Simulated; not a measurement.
**HfCl₂O (quintet): geometry optimisation**

Where does this start of HfCl₂O (quintet) end when it is relaxed?

Program: an electronic-structure code, Gaussian basis. Level of theory: UKS PBE0/def2-TZVP. These are calculated values, not measurements.

### Step 1. The starting structure

4 atoms, charge 0, spin multiplicity 5.

Atoms are counted from 1 here; the program's logs count them from 0.

Bond lengths: Hf1–O2 1.825 Å, Hf1–Cl3 2.272 Å, Hf1–Cl4 2.345 Å. Angles: O2–Hf1–Cl3 104.5°, O2–Hf1–Cl4 65.8°, Cl3–Hf1–Cl4 170.3°.

The start was built by rule and, where that kept it together, relaxed with GFN2-xTB. Sticks and bond lists go by distance. No spin-orbit coupling is included. Elements past krypton take def2 core potentials. 

### Step 2. The run

Input file in.yaml:

```yaml
crystal:
  periodic: [false, false, false]
  atoms:
    - {symbol: Hf, position_ang: [-0.159690, 0.030535, -0.008754]}
    - {symbol: O, position_ang: [1.610987, -0.400785, 0.088198]}
    - {symbol: Cl, position_ang: [-0.191205, 2.302148, -0.007787]}
    - {symbol: Cl, position_ang: [0.268157, -2.275009, 0.012055]}
basis:
  gaussian: {orbitals: def2-TZVP}
magnetization: {spin_polarized: true, initial_magnetization: 4}
hamiltonian: {xc: pbe0}
relax: {f_tol: 0.004, max_steps: 80}
```

Launch:

```console
> dft run in.yaml --threads 1 --pin off --events-out ev --progress --plain --max-ram 2176MiB
```

The program printed, shortened:

```text
Functional definition: PBE0
  name "PBE0"
  cite "Adamo & Barone, J. Chem. Phys. 110, 6158 (1999) doi:10.1063/1.478522"
  cite "Perdew, Burke & Ernzerhof, Phys. Rev. Lett. 77, 3865 (1996) doi:10.1103/PhysRevLett.77.3865"
  parent pbe
[...]
1080 factors; their error is unknown
[...]
mean field -28386.58264534 eV, -1043.1876710993 hartree, gradient 9.0e-6 eV, S^2 6.013768; 4 other end points of the search recorded, 0 dependent functions left out
[...]
reference -28386.58268672 eV, -1043.1876726201 hartree; 29, 25 occupied and 116, 120 virtual orbitals, 1080 factors
relax step   1: F+E_penalty+E_count = -28386.58264534 eV  Δ(F+E_penalty+E_count) = +0.000e0 eV  max|allowed force component| = 8.638e0 eV/Å  Δτ_max = 0.0000 Å  (114 SCF iters, accepted)
[...]
relax step   3: F+E_penalty+E_count = -28388.15094661 eV  Δ(F+E_penalty+E_count) = -1.843e-1 eV  max|allowed force component| = 5.695e-1 eV/Å  Δτ_max = 0.1435 Å  (66 SCF iters, accepted)
[...]
relax step   5: F+E_penalty+E_count = -28388.23966645 eV  Δ(F+E_penalty+E_count) = -4.736e-2 eV  max|allowed force component| = 4.310e-1 eV/Å  Δτ_max = 0.1966 Å  (65 SCF iters, accepted)
[...]
relax step   7: F+E_penalty+E_count = -28388.26080147 eV  Δ(F+E_penalty+E_count) = -7.281e-3 eV  max|allowed force component| = 3.563e-2 eV/Å  Δτ_max = 0.0666 Å  (69 SCF iters, accepted)
[...]
relax step   8: F+E_penalty+E_count = -28388.26102336 eV  Δ(F+E_penalty+E_count) = -2.219e-4 eV  max|allowed force component| = 1.058e-2 eV/Å  Δτ_max = 0.0072 Å  (66 SCF iters, accepted)
[...]
relax step   9: F+E_penalty+E_count = -28388.26103855 eV  Δ(F+E_penalty+E_count) = -1.519e-5 eV  max|allowed force component| = 4.111e-4 eV/Å  Δτ_max = 0.0017 Å  (67 SCF iters, accepted)
1080 factors; their error is unknown
[...]
mean field -28388.26103855 eV, -1043.2493509123 hartree, gradient 5.2e-6 eV, S^2 6.012618; 6 other end points of the search recorded, 0 dependent functions left out
[...]
reference -28388.26107799 eV, -1043.2493523617 hartree; 29, 25 occupied and 116, 120 virtual orbitals, 1080 factors
Total energy: -28388.26107799 eV, -1043.2493523617 hartree
Atom 0 at     0.186159     0.322438     0.010630 Å, force    -0.000411     0.000338    -0.000022 eV/Å
Atom 1 at     2.042708    -0.981721     0.111271 Å, force     0.000113    -0.000293     0.000006 eV/Å
Atom 2 at    -0.749467     2.474207    -0.038311 Å, force     0.000057     0.000105     0.000003 eV/Å
Atom 3 at     0.048850    -2.158034     0.000122 Å, force     0.000241    -0.000150     0.000013 eV/Å
Dipole moment:     0.133333    -0.134985     0.007179 e Å
```

It took 2.8 min on 1 thread of Intel Xeon 6975P-C, shared host; peak memory 0.61 GiB.

The steps of the relaxation:

```csv
step,energy from step 1 (eV),largest force component (eV/Å)
1,0.0000,8.6376
2,-1.3840,1.9477
3,-1.5683,0.5695
4,-1.6097,0.5430
5,-1.6570,0.4310
6,-1.6709,0.2542
7,-1.6782,0.0356
8,-1.6784,0.0106
9,-1.6784,0.0004
```

Bond lengths before and after, largest changes first:

```csv
bond,before (Å),after (Å),change (Å)
Hf1–O2,1.825,2.271,+0.446
Hf1–Cl4,2.345,2.484,+0.139
Hf1–Cl3,2.272,2.347,+0.075
```

Mulliken charges at the end point, from the report:

```csv
atom,value (e)
Hf1,0.75
O2,-0.14
Cl3,-0.38
Cl4,-0.24
```

At the end: Bond lengths: Hf1–O2 2.271 Å, Hf1–Cl3 2.347 Å, Hf1–Cl4 2.484 Å. Angles: O2–Hf1–Cl3 148.6°, O2–Hf1–Cl4 58.1°, Cl3–Hf1–Cl4 153.3°.

### Step 3. Summary of results

```
                  quantity           value
                     steps               9
             energy gained        1.678 eV
shift from the start (rms)         0.532 Å
              total energy  -28388.2611 eV
             dipole moment          0.91 D
                      ⟨S²⟩           6.013
```

What this shows: The bonds of the start are those of the end. Hf1–O2 went from 1.825 to 2.271 Å. No vibrations were run, so this is a stationary point, not a proven minimum, and this spin need not be the ground state's.
